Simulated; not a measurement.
# TaPbO4: a trial structure relaxed, part 2 of 4

Where does this trial cell of TaPbO4 go when cell and atoms are let free?

DFT PBE, scalar-relativistic, plane waves, PAW. The steps go on from the part before.

## (4) Rough relaxation on the coarse mesh

Changes to input.yaml since step 3:

```diff
@@ -28 +28,6 @@
   spin_polarized: true
+relax:
+  adjacent_minimum: "off"
+  f_tol: 0.04
+  max_steps: 70
+  cell: { stress_tol: 0.4 }
```

The run is started by

```sh
$ dft run input.yaml --threads 1 --pin off --max-ram 2560MiB --backend cpu --events-out ev --progress --plain --runs-dir out
```

The log of the run:

```text
Warning: RAYON_NUM_THREADS=1 ignored (pool sized by the plan → 1); use --threads N
Engine: dft, x86_64-unknown-linux-gnu
Pseudopotentials: kind: paw
Pseudopotential: Ta, paw, valence charge 13, recommended cutoff 420 eV (normal), Ta.paw
Pseudopotential: Pb, paw, valence charge 14, recommended cutoff 420 eV (normal), Pb.paw
Pseudopotential: O, paw, valence charge 6, recommended cutoff 420 eV (normal), O.paw
Functional definition: PBE
  parameter kappa = 0.804
  parameter beta = 0.06672455060314922
  exchange = pbe_x(kappa = kappa, mu = beta*pi^2/3)
  correlation = pbe_c(beta = beta)
Crystal: 6 atoms, lattice volume = 82.870 Å³
Basis set: ecut = 420 eV, 1639 PW (Γ), exchange–correlation on 72×72×72 points (8 copies of the dense FFT grid, shifted against one another)
Bands: 32, of which v1, the nominal top of the filled ones, is band 26 counted from 1 (25 counted from 0)
Symmetry: 24 space group operations
Space group: F-43m (ITA 216), of the structure as read, at distance tolerance 4.4e-5 Å
Magnetic group: BNS 216.74 (UNI 1576), of the structure as read, at distance tolerance 4.4e-5 Å
k-points: 8 of 64 (time reversal used)
Non-local potential: Ta, projectors of the file, l = 0: 3, l = 1: 2, l = 2: 2, l = 3: 1
Non-local potential: Pb, projectors of the file, l = 0: 2, l = 1: 2, l = 2: 2, l = 3: 2
Non-local potential: O, projectors of the file, l = 0: 2, l = 1: 2, l = 2: 1
PAW form: soft (Blöchl's): semilocal exchange-correlation on the pseudo side does not see the compensation charge
PAW one-centre angular grid: Ta, 590 points (default); XC on 64 Gauss nodes
PAW one-centre angular grid: Pb, 590 points (default); XC on 64 Gauss nodes
PAW one-centre angular grid: O, 110 points (default); XC on 64 Gauss nodes
Initial density: superposition of atomic densities (chi_scale 0.1, normalization cell, long waves kept (reshape's long-wave potential 0.01 eV rms))
Starting moments: Σ|m| = 1 μB on 1 of 6 sites
Initial wavefunctions: pseudopotential atomic-orbital guess
Functional: x = pbe(κ = 0.804, μ = 0.2195149727645171), c = pbe(β = 0.06672455060314922)
SCF iter   1: F=—  HF=-24026.022272 eV  |F-HF|=—  |Δ(HF+E_count)|=         —  Δρ=1.17e-1 (↑1.17e-1 ↓8.71e-2)  dr2=6.48e1  dr2_m=5.67e-1  M=2.696 μB ∫|m|=2.696 μB  β_m=1.00  ethr=3.10e-3  ⟨swp⟩=8.5  Hψ=3241  notcnv=0
preconditioner: auto → Kerker (q_TF=auto, 2.516 Å⁻¹)  [metal: Δε(μ)=0.032 eV  Ē_g=9.965 eV  σ=0.100 eV  W_gap=0.18  n_scr=14 (ndim 8)  ℏωp=24.1 eV  f_vac=0.032  D(μ)=9.29/eV (n_scr^D=136)]
spin=Collinear: Kerker preconditioning applied to the charge; magnetization (m = ρ↑ − ρ↓) channel mixes plain (no charge-response kernel on spin).
SCF iter   2: F=—  HF=-24019.764342 eV  |F-HF|=—  |Δ(HF+E_count)|=    6.26e0  Δρ=7.71e-2 (↑6.85e-2 ↓7.71e-2)  dr2=1.28e1  dr2_m=7.62e-2  M=1.913 μB ∫|m|=2.279 μB  β_m=0.30  ethr=3.10e-3  ⟨swp⟩=4.0  Hψ=1444  notcnv=0  defer=9
SCF iter   3: F=—  HF=-24018.668969 eV  |F-HF|=—  |Δ(HF+E_count)|=    1.10e0  Δρ=5.94e-2 (↑5.94e-2 ↓2.98e-2)  dr2=1.17e1  dr2_m=5.31e-1  M=4.094 μB ∫|m|=4.098 μB  β_m=1.00  ethr=3.10e-3  ⟨swp⟩=3.0  Hψ=1321  notcnv=0  defer=7
SCF iter   4: F=—  HF=-24017.503481 eV  |F-HF|=—  |Δ(HF+E_count)|=    1.17e0  Δρ=1.92e-2 (↑1.86e-2 ↓1.92e-2)  dr2=1.83e0  dr2_m=3.57e-2  M=4.191 μB ∫|m|=4.199 μB  β_m=1.00  ethr=3.10e-3  ⟨swp⟩=3.5  Hψ=1340  notcnv=0  defer=10
SCF iter   5: F=—  HF=-24018.157284 eV  |F-HF|=—  |Δ(HF+E_count)|=   6.54e-1  Δρ=6.84e-2 (↑6.84e-2 ↓4.62e-2)  dr2=1.59e1  dr2_m=9.60e-1  M=1.453 μB ∫|m|=1.912 μB  β_m=0.30  ethr=3.10e-3  ⟨swp⟩=2.8  Hψ=863  notcnv=0  defer=10
SCF iter   6: F=—  HF=-24017.492905 eV  |F-HF|=—  |Δ(HF+E_count)|=   6.64e-1  Δρ=6.62e-3 (↑6.62e-3 ↓4.93e-3)  dr2=1.07e-1  dr2_m=2.86e-3  M=3.246 μB ∫|m|=3.296 μB  β_m=1.00  ethr=3.10e-3  ⟨swp⟩=3.1  Hψ=838  notcnv=0  defer=8
SCF iter   7: F=—  HF=-24017.527467 eV  |F-HF|=—  |Δ(HF+E_count)|=   3.46e-2  Δρ=1.67e-2 (↑1.67e-2 ↓1.21e-2)  dr2=9.58e-1  dr2_m=6.69e-2  M=3.961 μB ∫|m|=3.972 μB  β_m=1.00  ethr=2.09e-4  ⟨swp⟩=2.9  Hψ=1230  notcnv=0  defer=8
SCF iter   8: F=—  HF=-24017.484032 eV  |F-HF|=—  |Δ(HF+E_count)|=   4.34e-2  Δρ=5.17e-3 (↑5.17e-3 ↓4.02e-3)  dr2=1.24e-2  dr2_m=1.32e-2  M=3.649 μB ∫|m|=3.663 μB  β_m=0.30  ethr=2.09e-4  ⟨swp⟩=2.4  Hψ=783  notcnv=0  defer=8
SCF iter   9: F=—  HF=-24017.513780 eV  |F-HF|=—  |Δ(HF+E_count)|=   2.97e-2  Δρ=1.49e-2 (↑1.49e-2 ↓8.63e-3)  dr2=6.22e-1  dr2_m=5.12e-2  M=3.209 μB ∫|m|=3.238 μB  β_m=0.30  ethr=2.43e-5  ⟨swp⟩=3.1  Hψ=1212  notcnv=0  defer=8
SCF iter  10: F=—  HF=-24017.496483 eV  |F-HF|=—  |Δ(HF+E_count)|=   1.73e-2  Δρ=1.83e-3 (↑1.23e-3 ↓1.83e-3)  dr2=1.68e-3  dr2_m=1.57e-3  M=3.660 μB ∫|m|=3.671 μB  β_m=0.30  ethr=2.43e-5  ⟨swp⟩=2.9  Hψ=1031  notcnv=0  defer=8
SCF iter  11: F=—  HF=-24017.498897 eV  |F-HF|=—  |Δ(HF+E_count)|=   2.41e-3  Δρ=3.20e-3 (↑2.00e-3 ↓3.20e-3)  dr2=2.25e-2  dr2_m=2.97e-3  M=3.760 μB ∫|m|=3.769 μB  β_m=1.00  ethr=3.30e-6  ⟨swp⟩=2.4  Hψ=789  notcnv=0  defer=8
SCF iter  12: F=—  HF=-24017.499632 eV  |F-HF|=—  |Δ(HF+E_count)|=   7.35e-4  Δρ=2.05e-3 (↑2.05e-3 ↓8.33e-4)  dr2=3.65e-3  dr2_m=1.51e-3  M=3.729 μB ∫|m|=3.738 μB  β_m=0.30  ethr=3.30e-6  ⟨swp⟩=2.7  Hψ=1014  notcnv=0  defer=8
SCF iter  13: F=—  HF=-24017.500780 eV  |F-HF|=—  |Δ(HF+E_count)|=   1.15e-3  Δρ=1.99e-3 (↑1.13e-3 ↓1.99e-3)  dr2=3.55e-3  dr2_m=1.58e-3  M=3.821 μB ∫|m|=3.828 μB  β_m=1.00  ethr=3.30e-6  ⟨swp⟩=2.2  Hψ=741  notcnv=0  defer=8
SCF iter  14: F=—  HF=-24017.501823 eV  |F-HF|=—  |Δ(HF+E_count)|=   1.04e-3  Δρ=2.03e-3 (↑1.37e-3 ↓2.03e-3)  dr2=9.18e-3  dr2_m=1.35e-3  M=3.906 μB ∫|m|=3.911 μB  β_m=1.00  ethr=3.30e-6  ⟨swp⟩=1.7  Hψ=679  notcnv=0  defer=8
SCF iter  15: F=—  HF=-24017.503036 eV  |F-HF|=—  |Δ(HF+E_count)|=   1.21e-3  Δρ=2.55e-3 (↑1.86e-3 ↓2.55e-3)  dr2=2.22e-2  dr2_m=1.48e-3  M=3.998 μB ∫|m|=4.002 μB  β_m=1.00  ethr=3.30e-6  ⟨swp⟩=2.1  Hψ=713  notcnv=0  defer=8
SCF iter  16: F=—  HF=-24017.509120 eV  |F-HF|=—  |Δ(HF+E_count)|=   6.08e-3  Δρ=7.63e-3 (↑7.63e-3 ↓4.22e-3)  dr2=1.75e-1  dr2_m=1.02e-2  M=3.732 μB ∫|m|=3.737 μB  β_m=0.30  ethr=3.30e-6  ⟨swp⟩=3.1  Hψ=1134  notcnv=0  defer=8
SCF iter  17: F=—  HF=-24017.503827 eV  |F-HF|=—  |Δ(HF+E_count)|=   5.29e-3  Δρ=1.08e-3 (↑9.49e-4 ↓1.08e-3)  dr2=1.41e-4  dr2_m=7.39e-4  M=3.965 μB ∫|m|=3.969 μB  β_m=1.00  ethr=3.30e-6  ⟨swp⟩=3.8  Hψ=1227  notcnv=0  defer=8
SCF iter  18: F=—  HF=-24017.504589 eV  |F-HF|=—  |Δ(HF+E_count)|=   7.61e-4  Δρ=1.26e-3 (↑8.92e-4 ↓1.26e-3)  dr2=1.58e-3  dr2_m=7.16e-4  M=4.031 μB ∫|m|=4.035 μB  β_m=1.00  ethr=2.76e-7  ⟨swp⟩=3.2  Hψ=1111  notcnv=0  defer=8
SCF iter  19: F=—  HF=-24017.505243 eV  |F-HF|=—  |Δ(HF+E_count)|=   6.54e-4  Δρ=1.29e-3 (↑8.29e-4 ↓1.29e-3)  dr2=2.43e-3  dr2_m=5.93e-4  M=4.084 μB ∫|m|=4.088 μB  β_m=1.00  ethr=2.76e-7  ⟨swp⟩=2.8  Hψ=995  notcnv=0  defer=8
SCF iter  20: F=—  HF=-24017.506006 eV  |F-HF|=—  |Δ(HF+E_count)|=   7.64e-4  Δρ=1.58e-3 (↑1.15e-3 ↓1.58e-3)  dr2=6.42e-3  dr2_m=6.77e-4  M=4.145 μB ∫|m|=4.148 μB  β_m=1.00  ethr=2.76e-7  ⟨swp⟩=3.1  Hψ=1002  notcnv=0  defer=8
SCF iter  21: F=—  HF=-24017.507427 eV  |F-HF|=—  |Δ(HF+E_count)|=   1.42e-3  Δρ=2.50e-3 (↑2.43e-3 ↓2.50e-3)  dr2=2.88e-2  dr2_m=1.35e-3  M=4.237 μB ∫|m|=4.240 μB  β_m=1.00  ethr=2.76e-7  ⟨swp⟩=3.3  Hψ=1134  notcnv=0  defer=8
SCF iter  22: F=—  HF=-24017.508066 eV  |F-HF|=—  |Δ(HF+E_count)|=   6.38e-4  Δρ=2.72e-3 (↑2.47e-3 ↓2.72e-3)  dr2=3.69e-2  dr2_m=1.03e-3  M=4.303 μB ∫|m|=4.306 μB  β_m=1.00  ethr=2.76e-7  ⟨swp⟩=3.2  Hψ=1075  notcnv=0  defer=8
SCF iter  23: F=—  HF=-24017.509321 eV  |F-HF|=—  |Δ(HF+E_count)|=   1.26e-3  Δρ=3.20e-3 (↑3.20e-3 ↓3.19e-3)  dr2=5.83e-2  dr2_m=1.25e-3  M=4.374 μB ∫|m|=4.377 μB  β_m=1.00  ethr=2.76e-7  ⟨swp⟩=3.0  Hψ=1068  notcnv=0  defer=8
SCF iter  24: F=—  HF=-24017.508813 eV  |F-HF|=—  |Δ(HF+E_count)|=   5.08e-4  Δρ=2.78e-3 (↑2.34e-3 ↓2.78e-3)  dr2=4.02e-2  dr2_m=6.01e-4  M=4.401 μB ∫|m|=4.403 μB  β_m=0.30  ethr=2.76e-7  ⟨swp⟩=3.1  Hψ=1089  notcnv=0  defer=8
Mixer restart at iter 24: flushing history
spin-set hold released at iteration 24 (site moments' squared step at or under half its running peak, from the soft ceiling on): the magnetisation degrees of freedom join the quasi-Newton model from the next iteration; the mixer history was flushed
SCF iter  25: F=—  HF=-24017.509584 eV  |F-HF|=—  |Δ(HF+E_count)|=   7.71e-4  Δρ=4.61e-3 (↑4.61e-3 ↓2.22e-3)  dr2=4.33e-2  dr2_m=4.96e-3  M=4.211 μB ∫|m|=4.213 μB  β_m=0.23  ethr=2.76e-7  ⟨swp⟩=4.4  Hψ=1443  notcnv=0  defer=8
SCF iter  26: F=—  HF=-24017.508245 eV  |F-HF|=—  |Δ(HF+E_count)|=   1.34e-3  Δρ=1.32e-3 (↑1.32e-3 ↓1.10e-3)  dr2=3.45e-4  dr2_m=9.43e-4  M=4.316 μB ∫|m|=4.318 μB  β_m=0.16  ethr=2.76e-7  ⟨swp⟩=3.6  Hψ=1165  notcnv=0  defer=8
SCF iter  27: F=—  HF=-24017.509059 eV  |F-HF|=—  |Δ(HF+E_count)|=   8.14e-4  Δρ=1.10e-3 (↑1.10e-3 ↓9.10e-4)  dr2=2.26e-4  dr2_m=6.64e-4  M=4.335 μB ∫|m|=4.337 μB  β_m=0.26  ethr=2.76e-7  ⟨swp⟩=2.9  Hψ=941  notcnv=0  defer=8
SCF iter  28: F=—  HF=-24017.510037 eV  |F-HF|=—  |Δ(HF+E_count)|=   9.78e-4  Δρ=1.07e-3 (↑6.30e-4 ↓1.07e-3)  dr2=1.91e-3  dr2_m=3.43e-4  M=4.408 μB ∫|m|=4.411 μB  β_m=0.28  ethr=2.76e-7  ⟨swp⟩=3.2  Hψ=1086  notcnv=0  defer=8
SCF iter  29: F=—  HF=-24017.510920 eV  |F-HF|=—  |Δ(HF+E_count)|=   8.83e-4  Δρ=5.50e-4 (↑5.50e-4 ↓5.27e-4)  dr2=4.90e-4  dr2_m=1.55e-4  M=4.489 μB ∫|m|=4.491 μB  β_m=0.67  ethr=2.76e-7  ⟨swp⟩=3.8  Hψ=1283  notcnv=0  defer=8
SCF iter  30: F=—  HF=-24017.511198 eV  |F-HF|=—  |Δ(HF+E_count)|=   2.78e-4  Δρ=5.19e-4 (↑5.19e-4 ↓2.24e-4)  dr2=6.80e-4  dr2_m=5.03e-5  M=4.579 μB ∫|m|=4.581 μB  β_m=0.70  ethr=2.76e-7  ⟨swp⟩=3.9  Hψ=1366  notcnv=0  defer=8
SCF iter  31: F=—  HF=-24017.511171 eV  |F-HF|=—  |Δ(HF+E_count)|=   2.65e-5  Δρ=1.33e-4 (↑1.22e-4 ↓1.33e-4)  dr2=4.55e-5  dr2_m=7.69e-6  M=4.560 μB ∫|m|=4.562 μB  β_m=0.82  ethr=2.76e-7  ⟨swp⟩=2.4  Hψ=650  notcnv=0  defer=8
SCF iter  32: F=—  HF=-24017.511047 eV  |F-HF|=—  |Δ(HF+E_count)|=   1.24e-4  Δρ=3.40e-5 (↑3.40e-5 ↓3.25e-5)  dr2=6.44e-7  dr2_m=7.38e-7  M=4.576 μB ∫|m|=4.578 μB  β_m=0.91  ethr=8.92e-8  ⟨swp⟩=3.1  Hψ=1020  notcnv=0  defer=8
iter 33 did not close the SCF: its close was put off for a magnetic moment that had not settled (scf_convergence_deferred on its scf_iter line)
SCF iter  33: F=-24017.511048 eV  HF=-24017.511048 eV  |F-HF|=1.36e-9  |Δ(HF+E_count)|=   1.11e-6  Δρ=5.71e-6 (↑5.71e-6 ↓4.19e-6)  dr2=4.19e-8  dr2_m=1.07e-8  M=4.571 μB ∫|m|=4.573 μB  β_m=0.95  ethr=1.96e-10  ⟨swp⟩=11.8  Hψ=3989  notcnv=0
iter 34 did not close the SCF: its close was put off until two iterations running show no level that it waits for move by more than its bar (scf_convergence_deferred on its scf_iter line)
SCF iter  34: F=-24017.511048 eV  HF=-24017.511048 eV  |F-HF|=1.40e-8  |Δ(HF+E_count)|=   1.71e-8  Δρ=2.97e-6 (↑2.49e-6 ↓2.97e-6)  dr2=2.15e-8  dr2_m=3.64e-9  M=4.571 μB ∫|m|=4.573 μB  β_m=0.98  ethr=8.21e-11  ⟨swp⟩=3.7  Hψ=2186  notcnv=0
SCF iter  35: F=-24017.511048 eV  HF=-24017.511048 eV  |F-HF|=2.56e-9  |Δ(HF+E_count)|=   2.81e-9  Δρ=1.11e-6 (↑1.11e-6 ↓8.29e-7)  dr2=3.83e-9  dr2_m=2.60e-10  M=4.572 μB ∫|m|=4.574 μB  ethr=4.21e-11  ⟨swp⟩=3.9  Hψ=2200  notcnv=0
SCF 1 converged in 35 iterations: F = -24017.511048 eV  dr2 = 3.83e-9
relax step   1: F+E_penalty+E_count = -24017.51104822 eV  Δ(F+E_penalty+E_count) = +0.000e0 eV  max|allowed force component| = 5.162e1 eV/Å  Δτ_max = 0.0000 Å  P = +309.044 GPa  Ω = 82.870 Å³  (35 SCF iters, dr2 threshold 1.00e-7 eV, accepted)
[... from here on, the SCF cycles and remarks between the steps are left out ...]
relax step   2: F+E_penalty+E_count = -24068.79349182 eV  Δ(F+E_penalty+E_count) = -5.128e1 eV  max|allowed force component| = 1.938e1 eV/Å  Δτ_max = 0.1950 Å  P = +128.469 GPa  Ω = 87.610 Å³  energy of the carried Pulay correction = -3.786e-2 eV  (16 SCF iters, dr2 threshold 6.00e-7 eV, accepted)
relax step   3: F+E_penalty+E_count = -24083.07906426 eV  Δ(F+E_penalty+E_count) = -1.429e1 eV  max|allowed force component| = 9.061e0 eV/Å  Δτ_max = 0.0737 Å  P = +52.058 GPa  Ω = 100.783 Å³  energy of the carried Pulay correction = -1.328e-1 eV  (11 SCF iters, dr2 threshold 6.00e-7 eV, accepted)
relax step   4: F+E_penalty+E_count = -24088.85083597 eV  Δ(F+E_penalty+E_count) = -5.772e0 eV  max|allowed force component| = 3.214e0 eV/Å  Δτ_max = 0.1141 Å  P = +20.621 GPa  Ω = 104.427 Å³  energy of the carried Pulay correction = -1.568e-1 eV  (11 SCF iters, dr2 threshold 6.00e-7 eV, accepted)
relax step   5: F+E_penalty+E_count = -24090.07018144 eV  Δ(F+E_penalty+E_count) = -1.219e0 eV  max|allowed force component| = 1.053e0 eV/Å  Δτ_max = 0.0536 Å  P = +7.193 GPa  Ω = 109.354 Å³  energy of the carried Pulay correction = -1.877e-1 eV  (12 SCF iters, dr2 threshold 6.00e-7 eV, accepted)
relax step   6: F+E_penalty+E_count = -24090.23081212 eV  Δ(F+E_penalty+E_count) = -1.606e-1 eV  max|allowed force component| = 4.253e-2 eV/Å  Δτ_max = 0.0308 Å  P = -2.333 GPa  Ω = 116.084 Å³  energy of the carried Pulay correction = -2.276e-1 eV  (11 SCF iters, dr2 threshold 6.00e-7 eV, accepted)
relax step   7: F+E_penalty+E_count = -24090.26162417 eV  Δ(F+E_penalty+E_count) = -3.081e-2 eV  max|allowed force component| = 4.741e-2 eV/Å  Δτ_max = 0.0002 Å  P = -0.035 GPa  Ω = 113.762 Å³  energy of the carried Pulay correction = -2.141e-1 eV  (9 SCF iters, dr2 threshold 6.00e-7 eV, accepted)
relax step   8: F+E_penalty+E_count = -24090.26299406 eV  Δ(F+E_penalty+E_count) = -1.370e-3 eV  max|allowed force component| = 9.344e-4 eV/Å  Δτ_max = 0.0025 Å  P = -0.007 GPa  Ω = 113.611 Å³  energy of the carried Pulay correction = -2.133e-1 eV  (7 SCF iters, dr2 threshold 1.41e-7 eV, accepted)
relax step   9: F+E_penalty+E_count = -24090.74704865 eV  Δ(F+E_penalty+E_count) = -4.841e-1 eV  max|allowed force component| = 1.528e-2 eV/Å  Δτ_max = 0.0000 Å  P = +4.539 GPa  Ω = 113.611 Å³  stress off target by 4.54e0 GPa  SCF on the basis re-selected at this cell (its energy is not comparable with the rows above)  (11 SCF iters)
relax step  10: F+E_penalty+E_count = -24090.82258921 eV  Δ(F+E_penalty+E_count) = -7.554e-2 eV  max|allowed force component| = 1.489e-3 eV/Å  Δτ_max = 0.0088 Å  P = +1.435 GPa  Ω = 118.589 Å³  energy of the carried Pulay correction = -1.495e-2 eV  (10 SCF iters, dr2 threshold 6.00e-7 eV, accepted)
relax step  11: F+E_penalty+E_count = -24090.82618950 eV  Δ(F+E_penalty+E_count) = -3.600e-3 eV  max|allowed force component| = 5.000e-3 eV/Å  Δτ_max = 0.0047 Å  P = +0.140 GPa  Ω = 121.079 Å³  energy of the carried Pulay correction = -2.351e-2 eV  (9 SCF iters, dr2 threshold 6.00e-7 eV, accepted)
relax step  12: F+E_penalty+E_count = -24090.85413145 eV  Δ(F+E_penalty+E_count) = -2.794e-2 eV  max|allowed force component| = 5.782e-3 eV/Å  Δτ_max = 0.0000 Å  P = +0.353 GPa  Ω = 121.079 Å³  stress off target by 3.53e-1 GPa  SCF on the basis re-selected at this cell (its energy is not comparable with the rows above)  (8 SCF iters)
basis re-selected at this cell: Δ(F+E_penalty+E_count) = -2.794e-2 eV, ΔP = +0.213 GPa vs the last step (what re-selecting the basis moved, of the pressure what is left beyond the Pulay correction that the steps carried, after the strain that the cell walked since its last selection, with what the two solves' SCF thresholds leave and, on support functions, any second-order correction that the steps lacked; it is no measure of the basis error at this ecutwfc). This SCF's stress stands 3.53e-1 GPa from its target on what of the cell is left free (relax.cell.stress_tol is 4.00e-1 GPa) and its largest allowed force component is 5.78e-3 eV/Å (relax.f_tol is 4.00e-2 eV/Å): within both
SCF converged after 8 iterations
Magnetization: 0.9688 μB (25.9844 up, 25.0156 down)
Absolute magnetization: 4.7582 μB (∫|ρ↑−ρ↓|, with the PAW one-centre terms)
Spin contamination: 1.2388 ħ² per cell (⟨S²⟩ above its minimum at these occupations)
Per-site moments (μB) at R_I (Å): [(2.148193808152343, 1.3265302731220963), (-0.015144162077616355, 0.8316508969723506), (-0.4294364566423938, 0.8316508969723506), (-0.42943645664239477, 0.8316508969723522), (-0.4294364566423939, 0.8316508969723506), (-0.42943645664239416, 0.8316508969723506)]
Free energy (F): -24090.854131 eV
Harris-Foulkes:  -24090.854131 eV  (|F-HF|=1.56e-10)
Internal energy: -24090.825312 eV  (E = F + TS)
E sigma→0 (E₀):  -24090.839722 eV
Entropy (-TS):   -0.028820 eV (-4.803 meV/atom)
Fermi energy:    5.184557 eV
--- Per-component energies (eV) ---
  E_band       = -441.162806
  E_kinetic    = 1337.247837
  E_local      = -4244.758542  (includes V_loc(G=0)·N_el)
  E_nonlocal   = 560.685910
  E_hartree    = 1600.093761
  E_xc         = -720.852564
  E_vxc        = -695.544346  (∫ρ·V_xc dr)
  E_paw        = -19438.623679  (= ΣΔE_a)
  E_vpaw       = -598.991011  (= ΣTr[D̂ρ^β])
  E_aug_tail   = 0.009283  (compensation charges beyond the density's cutoff)
  E_ewald      = -3184.627316
  E_smearing   = -0.028820  (= −TS)
  E_closure    = 0.000000  (closes the sum)
  Σ components = -24090.854131   (vs F -24090.854131, Δ=0.00e0)
--- Forces (eV/Å), atoms counted from 1 ---
  atom   1  Ta    -0.00000000     0.00000000     0.00000000
  atom   2  Pb     0.00000000    -0.00000000    -0.00000000
  atom   3  O      0.00578226     0.00578226    -0.00578226
  atom   4  O     -0.00578226    -0.00578226    -0.00578226
  atom   5  O     -0.00578226     0.00578226     0.00578226
  atom   6  O      0.00578226    -0.00578226     0.00578226
  max |Σ_I F_I| component: 1.59e-16 eV/Å
--- Stress (GPa, compression-positive) ---
        0.352905      -0.000000      -0.000000
       -0.000000       0.352905       0.000000
       -0.000000       0.000000       0.352905
  P = ⅓ Tr σ = 0.3529 GPa (3.529 kbar)
--- Band table (eV; the first three rows and the last of 16) ---
  k-point 0 ↑: bands = ["-64.7615", "-31.3005", "-31.3005", "-31.3005", "-12.8760", "-12.4053", "-12.4053", "-12.4053", "-10.3801", "-10.3801", "-8.8728", "-8.8728", "-8.8728", "-2.7148", "1.4617", "1.4617", "1.4617", "2.8260", "2.8260", "3.7893", "4.8561", "4.8561", "4.8561", "5.1350", "5.1350", "5.1350", "5.7127", "5.7127", "5.7127", "5.7509", "5.7509", "7.3935"]
[... 3 lines left out ...]
--- Relaxed structure (10 steps of the walk, 10 accepted, 2 SCFs on fresh bases) ---
  F+E_penalty+E_count = -24090.85413145 eV   max|allowed force component| = 5.782e-3 eV/Å   (the final SCF, on the basis selected at the relaxed cell)
  cell:  # Å, volume = 121.0792 Å³
    - [-7.418235695483877e-33, 3.9265685418827747, 3.9265685418827747]
    - [3.9265685418827747, -3.855183409394305e-32, 3.9265685418827747]
    - [3.9265685418827747, 3.9265685418827747, -2.766687229954572e-32]
  atoms:
    - { symbol: Ta, position: [-4.468728732938359e-18, 2.88123993970055e-18, 4.364288680751664e-18] }
    - { symbol: Pb, position: [0.49999999999999994, 0.49999999999999994, 0.49999999999999994] }
    - { symbol: O, position: [0.6482222158555093, 0.6482222158555093, 0.05533335243347248] }
    - { symbol: O, position: [0.6482222158555093, 0.6482222158555093, 0.6482222158555093] }
    - { symbol: O, position: [0.05533335243347259, 0.6482222158555093, 0.6482222158555093] }
    - { symbol: O, position: [0.6482222158555093, 0.05533335243347254, 0.6482222158555093] }
--- Löwdin populations: 6 sites ---
  site symbol       q [e]    m [muB]
     0     Ta     11.7632     2.7919
     1     Pb     12.7305     0.0775
     2      O      6.5461    -0.4861
     3      O      6.5461    -0.4861
     4      O      6.5461    -0.4861
     5      O      6.5461    -0.4861
  spilling = 0.006310 (of n_electrons = 51.000000)
```

Wall time 2.4 min (1 thread of Intel Xeon at 2.50GHz (Skylake/Cascade Lake), shared host); peak memory 0.43 GiB.

Relaxation path:

| step | energy from step 1 (eV/cell) | largest force component (eV/Å) | pressure (GPa) | volume (Å³) |
| --- | --- | --- | --- | --- |
| 1 | 0.0000 | 51.6248 | 309.04 | 82.87 |
| 2 | -51.2824 | 19.3767 | 128.47 | 87.61 |
| 3 | -65.5680 | 9.0606 | 52.06 | 100.78 |
| 4 | -71.3398 | 3.2139 | 20.62 | 104.43 |
| 5 | -72.5591 | 1.0525 | 7.19 | 109.35 |
| 6 | -72.7198 | 0.0425 | -2.33 | 116.08 |
| 7 | -72.7506 | 0.0474 | -0.03 | 113.76 |
| 8 | -72.7519 | 0.0009 | -0.01 | 113.61 |
| 9 | -73.2360 | 0.0153 | 4.54 | 113.61 |
| 10 | -73.3115 | 0.0015 | 1.43 | 118.59 |
| 11 | -73.3151 | 0.0050 | 0.14 | 121.08 |
| 12 | -73.3431 | 0.0058 | 0.35 | 121.08 |

Step 1 is the start. Steps 9, 12 each repeat the geometry before them on a plane-wave basis chosen anew, so the energy can jump there without any move.

Lengths and angles in the start's conventional setting:

|  | before | after | change |
| --- | --- | --- | --- |
| a (Å) | 6.921 | 7.853 | +13.5 % |
| b (Å) | 6.921 | 7.853 | +13.5 % |
| c (Å) | 6.921 | 7.853 | +13.5 % |
| volume (Å³/atom) | 13.81 | 20.18 | +46.1 % |
| shortest distance (Å) | 1.320 | 2.016 | +52.7 % |
| space group (0.01 Å) | F-43m | F-43m | same |


The run keeps the 24 symmetry operations of the start, so it could not have lowered the symmetry.

Per atom:

```csv
atom,moment in the atom's sphere (μB),Löwdin electrons
Ta1,2.15,11.76
Pb2,-0.02,12.73
O3,-0.43,6.55
O4,-0.43,6.55
O5,-0.43,6.55
O6,-0.43,6.55
```

The Löwdin counts miss 0.32 of the 51 electrons, which the atomic orbitals do not span, so they are no charges.

[end of part 2 of 4]
